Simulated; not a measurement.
# Ge: properties at the relaxed cell, part 2 of 2

Aim: for Ge, compute bands, density of states and charges and compare with the cell as listed.

DFT PBE, scalar-relativistic, plane waves, PAW.

### 3 Back to the database's cell

File input.yaml:

```yaml
crystal:
  lattice:
    - [3.9975858431, 0.0, 0.0]
    - [-1.9987929216, 3.462010894, 0.0]
    - [0.0, 0.0, 6.59937795]
  atoms:
    - { symbol: Ge, position: [0.66666667, 0.33333333, 0.06290125] }
    - { symbol: Ge, position: [0.33333333, 0.66666667, 0.56290125] }
    - { symbol: Ge, position: [0.66666667, 0.33333333, 0.43709875] }
    - { symbol: Ge, position: [0.33333333, 0.66666667, 0.93709875] }
basis:
  ecutwfc: 420
kpoints:
  mp_grid: { grid: [12, 12, 6] }
hamiltonian:
  xc: pbe
scf:
  occupations: { method: gaussian, width: 0.1 }
output:
  forces: true
  stress: true
  eigenvalues: true
  populations: true
  write_density: true
  write_potential: true
  elf: true
  volumetric_format: npy
```

On the command line:

```sh
$ dft run input.yaml --threads 1 --pin off --max-ram 2560MiB --backend cpu --events-out ev --progress --plain --runs-dir out
```

Standard output, shortened:

```text
Warning: RAYON_NUM_THREADS=1 ignored (pool sized by the plan → 1); use --threads N
[...]
Pseudopotentials: kind: paw
Pseudopotential: Ge, paw, valence charge 14, recommended cutoff 420 eV (normal), Ge.paw
Functional definition: PBE
[...]
Crystal: 4 atoms, lattice volume = 91.333 Å³
Basis set: ecut = 420 eV, 1763 PW (Γ), exchange–correlation on 54×54×90 points (8 copies of the dense FFT grid, shifted against one another)
Bands: 34, of which v1, the nominal top of the filled ones, is band 28 counted from 1 (27 counted from 0)
Symmetry: 24 space group operations
Space group: P63/mmc (ITA 194), of the structure as read, at distance tolerance 4.5e-5 Å
k-points: 76 of 864
[...]
SCF iter   1: F=—  HF=-17179.830797 eV  |F-HF|=—  |Δ(HF+E_count)|=         —  Δρ=1.15e-3  dr2=1.46e-3  ethr=1.77e-3  ⟨swp⟩=5.6  Hψ=9796  notcnv=0
[...]
SCF iter   6: F=-17179.828908 eV  HF=-17179.828908 eV  |F-HF|=9.95e-9  |Δ(HF+E_count)|=   4.60e-7  Δρ=3.19e-6  dr2=8.54e-9  ethr=1.79e-10  ⟨swp⟩=9.0  Hψ=17740  notcnv=0
[...]
SCF converged after 6 iterations
Free energy (F): -17179.828908 eV
[...]
E sigma→0 (E₀):  -17179.828615 eV
Entropy (-TS):   -0.000585 eV (-0.146 meV/atom)
Fermi energy:    8.550636 eV
[...]
--- Forces (eV/Å), atoms counted from 1 ---
  atom   1  Ge    -0.00000000     0.00000000     0.00776143
  atom   2  Ge     0.00000000    -0.00000000     0.00776143
  atom   3  Ge    -0.00000000     0.00000000    -0.00776143
  atom   4  Ge     0.00000000    -0.00000000    -0.00776143
[...]
--- Stress (GPa, compression-positive) ---
        2.933561      -0.000000       0.000000
       -0.000000       2.933561       0.000000
        0.000000       0.000000       2.861145
  P = ⅓ Tr σ = 2.9094 GPa (29.094 kbar)
--- Band table (eV; the first three rows and the last of 76) ---
[...]
--- Löwdin populations: 4 sites ---
  site symbol       q [e]
     0     Ge     13.9801
     1     Ge     13.9801
     2     Ge     13.9801
     3     Ge     13.9801
  spilling = 0.001424 (of n_electrons = 56.000000)
```

It took 13 s on 1 thread of Arm Neoverse V2, shared host; peak memory 0.42 GiB.

By site:

```tsv
atom	Löwdin electrons
Ge1	13.98
Ge2	13.98
Ge3	13.98
Ge4	13.98
```

Density in a lattice plane of the grid's cell (edges 4.00 and 6.60 Å, at 0.333 of the third edge), which holds Ge.

Ten even steps from '0' (0.03 e/Å³) to '9' (38.99 e/Å³):
```
00000000000000
00000000000000
00000000000000
00000000000000
00000000000000
00000000000000
00000000000000
00000000000000
00000000000000
00000000021000
00000000397100
00000000154100
00000000000000
00000000000000
00000000000000
00000000000000
00000000000000
00000000164100
00000000297100
00000000011000
```
Columns run along the first of these edges and rows up along the second, over one cell in 14 and 20 even steps from the bottom left corner. Atoms in the plane (fractional): Ge at (0.67, 0.06), Ge at (0.67, 0.44).

ELF in the same plane.

Ten even steps from ' ' (0.02) to '@' (0.74):
```
%%**++++**%%##**======++**%%
**++++++++******++====++****
============--------------==
::--====--::....        ....
::--==----..              ..
::--====--::....        ....
============--------------==
**++++++++******++====++****
%%**++++**%%%%**======++**%%
%%##++**##%%##++::  ..--++##
%%**++++##%%**--      ..==**
**==----++**++==..    ::==++
==::....--++++++--::--==++++
::..    ..--**************++
::      ..--**%%@@@@@@@@##++
::..    ..--++####****##**++
==::....--++++++==::--==++++
**==----++**++==..    ::==++
%%**++++##%%**--      ..==**
%%##++**##%%##++::  ..--++##
```
Columns run along the first of these edges and rows up along the second, over one cell in 14 and 20 even steps from the bottom left corner. Atoms in the plane (fractional): Ge at (0.67, 0.06), Ge at (0.67, 0.44).

Both are smooth fields of the valence electrons: close to the nuclei they are not physical.

Maxima of ELF outside the ion cores: 0.77 on the Ge–Ge line, 1.2 Å from Ge.

### 4 Variant: mp_grid.shift [0.5, 0.5, 0.5]

input.yaml, as its differences from that of step 3:

```diff
@@ -13,3 +13,3 @@
 kpoints:
-  mp_grid: { grid: [12, 12, 6] }
+  mp_grid: { grid: [12, 12, 6], shift: [0.5, 0.5, 0.5] }
 hamiltonian:
@@ -20,8 +20,3 @@
   forces: true
+  eigenvalues: true
   stress: true
-  eigenvalues: true
-  populations: true
-  write_density: true
-  write_potential: true
-  elf: true
-  volumetric_format: npy
```

On the command line:

```sh
$ dft run input.yaml --threads 1 --pin off --max-ram 2560MiB --backend cpu --events-out ev --progress --plain --runs-dir out
```

Standard output, shortened:

```text
Warning: crystal.symmetry: narrowed to the stabiliser of the k-point mesh — unitary ops 24 → 8; excluded 16 operations that carry a point of the 12×12×6 mesh (shift [0.5, 0.5, 0.5]) off the mesh (the run samples exactly the mesh kpoints.mp_grid names, as under crystal.symmetry.detect: [...]
Warning: RAYON_NUM_THREADS=1 ignored (pool sized by the plan → 1); use --threads N
[...]
[... 3 set-up lines as earlier in the session ...]
[...]
Crystal: 4 atoms, lattice volume = 91.333 Å³
Basis set: ecut = 420 eV, 1763 PW (Γ), exchange–correlation on 54×54×90 points (8 copies of the dense FFT grid, shifted against one another)
Bands: 34, of which v1, the nominal top of the filled ones, is band 28 counted from 1 (27 counted from 0)
Symmetry: 8 space group operations
k-points: 126 of 864
[...]
SCF iter   1: F=—  HF=-17179.831654 eV  |F-HF|=—  |Δ(HF+E_count)|=         —  Δρ=1.16e-3  dr2=1.47e-3  ethr=1.77e-3  ⟨swp⟩=5.7  Hψ=16348  notcnv=0
[...]
SCF iter   6: F=-17179.829698 eV  HF=-17179.829698 eV  |F-HF|=1.06e-8  |Δ(HF+E_count)|=   3.64e-7  Δρ=2.94e-6  dr2=7.92e-9  ethr=1.79e-10  ⟨swp⟩=4.1  Hψ=17286  notcnv=0
[...]
SCF converged after 6 iterations
Free energy (F): -17179.829698 eV
[...]
E sigma→0 (E₀):  -17179.829581 eV
Entropy (-TS):   -0.000236 eV (-0.059 meV/atom)
Fermi energy:    8.638244 eV
[...]
--- Forces (eV/Å), atoms counted from 1 ---
  atom   1  Ge     0.00033862    -0.00019550     0.00355217
  atom   2  Ge    -0.00033862     0.00019550     0.00355217
  atom   3  Ge     0.00033862    -0.00019550    -0.00355217
  atom   4  Ge    -0.00033862     0.00019550    -0.00355217
[...]
--- Stress (GPa, compression-positive) ---
        2.868444       0.003997       0.000000
        0.003997       2.873059       0.000000
        0.000000       0.000000       2.913308
  P = ⅓ Tr σ = 2.8849 GPa (28.849 kbar)
--- Band table (eV; the first three rows and the last of 126) ---
[...]
```

Wall time 15 s (1 thread of Arm Neoverse V2, shared host); peak memory 0.51 GiB.

```tsv
run	ending	energy change	pressure (GPa)	gap (eV)	force (eV/Å)	cycles	time
step 3	converged	0	2.9	0.00	0.01	6	13 s
variant	converged	-0.2 meV/atom	2.9	0.19	0.00	6	15 s
```

Changing the k-point mesh moves the energy by -0.2 meV/atom, and a gap of 0.19 eV opens on the mesh. The energy is not variational in the mesh, so the sign tells nothing. A gap read on a mesh depends on which points the mesh holds, and a coarse mesh shifts the density too.

### 5 Atoms relaxed in the listed cell

input.yaml, as its differences from that of step 3:

```diff
@@ -22,6 +22,5 @@
   eigenvalues: true
-  populations: true
-  write_density: true
-  write_potential: true
-  elf: true
-  volumetric_format: npy
+relax:
+  adjacent_minimum: "off"
+  f_tol: 0.01
+  max_steps: 40
```

On the command line:

```sh
$ dft run input.yaml --threads 1 --pin off --max-ram 2560MiB --backend cpu --events-out ev --progress --plain --runs-dir out
```

Standard output, shortened:

```text
Warning: output.stress: scf.convergence.dr2_threshold = 1e-7 eV (the SCF's general default) is looser than the 4e-10 eV advised for a printed stress (1e-10 eV for each atom of the cell: 4). What an SCF threshold leaves in a stress goes as its square root, and in the free energy as the [...]
Warning: RAYON_NUM_THREADS=1 ignored (pool sized by the plan → 1); use --threads N
[...]
[... 3 set-up lines as earlier in the session ...]
[...]
Crystal: 4 atoms, lattice volume = 91.333 Å³
Basis set: ecut = 420 eV, 1763 PW (Γ), exchange–correlation on 54×54×90 points (8 copies of the dense FFT grid, shifted against one another)
Bands: 34, of which v1, the nominal top of the filled ones, is band 28 counted from 1 (27 counted from 0)
[... 2 set-up lines as earlier in the session ...]
k-points: 76 of 864
[...]
Free energy (F): -17179.828908 eV
[...]
E sigma→0 (E₀):  -17179.828615 eV
Entropy (-TS):   -0.000585 eV (-0.146 meV/atom)
Fermi energy:    8.550603 eV
[...]
--- Forces (eV/Å), atoms counted from 1 ---
  atom   1  Ge    -0.00000000     0.00000000     0.00776085
  atom   2  Ge     0.00000000    -0.00000000     0.00776085
  atom   3  Ge    -0.00000000     0.00000000    -0.00776085
  atom   4  Ge     0.00000000    -0.00000000    -0.00776085
[...]
--- Stress (GPa, compression-positive) ---
        2.933716      -0.000000       0.000000
       -0.000000       2.933716       0.000000
        0.000000       0.000000       2.861197
  P = ⅓ Tr σ = 2.9095 GPa (29.095 kbar)
--- Band table (eV; the first three rows and the last of 76) ---
[...]
--- Relaxed structure (2 steps of the walk, 2 accepted, 0 SCFs on fresh bases) ---
  F+E_penalty+E_count = -17179.82890752 eV   max|allowed force component| = 7.761e-3 eV/Å
  atoms:
    - { symbol: Ge, position: [0.6666666666666666, 0.3333333333333333, 0.06290124999999999] }
    - { symbol: Ge, position: [0.33333333333333337, 0.6666666666666666, 0.56290125] }
    - { symbol: Ge, position: [0.6666666666666666, 0.3333333333333333, 0.4370987499999999] }
    - { symbol: Ge, position: [0.33333333333333337, 0.6666666666666666, 0.93709875] }
```

It took 17 s on 1 thread of Arm Neoverse V2, shared host; peak memory 0.44 GiB.

The steps of the relaxation:

```
step  E - E(step 1) (eV/cell)  largest force component (eV/Å)
   1                   0.0000                          0.0078
   2                   0.0000                          0.0078
```

Step 1 is the start.

### 6 What came out

This closing draws on all 2 parts.

```
                                                       quantity                                                           value
                                                            gap                                                    none (metal)
                                      states at the Fermi level                                            0.01 per eV per cell
                                                  Bader charges                                                      Ge +0.00 e
                                                    listed cell  9.0 meV/atom above the relaxed cell, 2.9 GPa, gap none (metal)
                                     listed cell, atoms relaxed  9.0 meV/atom above the relaxed cell, 2.9 GPa, gap none (metal)
step 4, run with mp_grid.shift [0.5, 0.5, 0.5] (against step 3)               -0.2 meV/atom; a gap of 0.19 eV opens on the mesh
```

In words: There is no gap at this level. Of the projected weight within 0.25 eV of the Fermi level, the largest part is Ge 4p (86 %). Held at the listed cell, the crystal is under 2.9 GPa and lies 9.0 meV/atom higher.

Counted by bands, a gap of 0.02 eV stays open on the mesh in 2 runs that read as metallic: the smearing reaches across it. Real Ge has a narrow gap, which semilocal functionals close or nearly close; near the undistorted cell a metallic reading is the functional's, not the solid's.
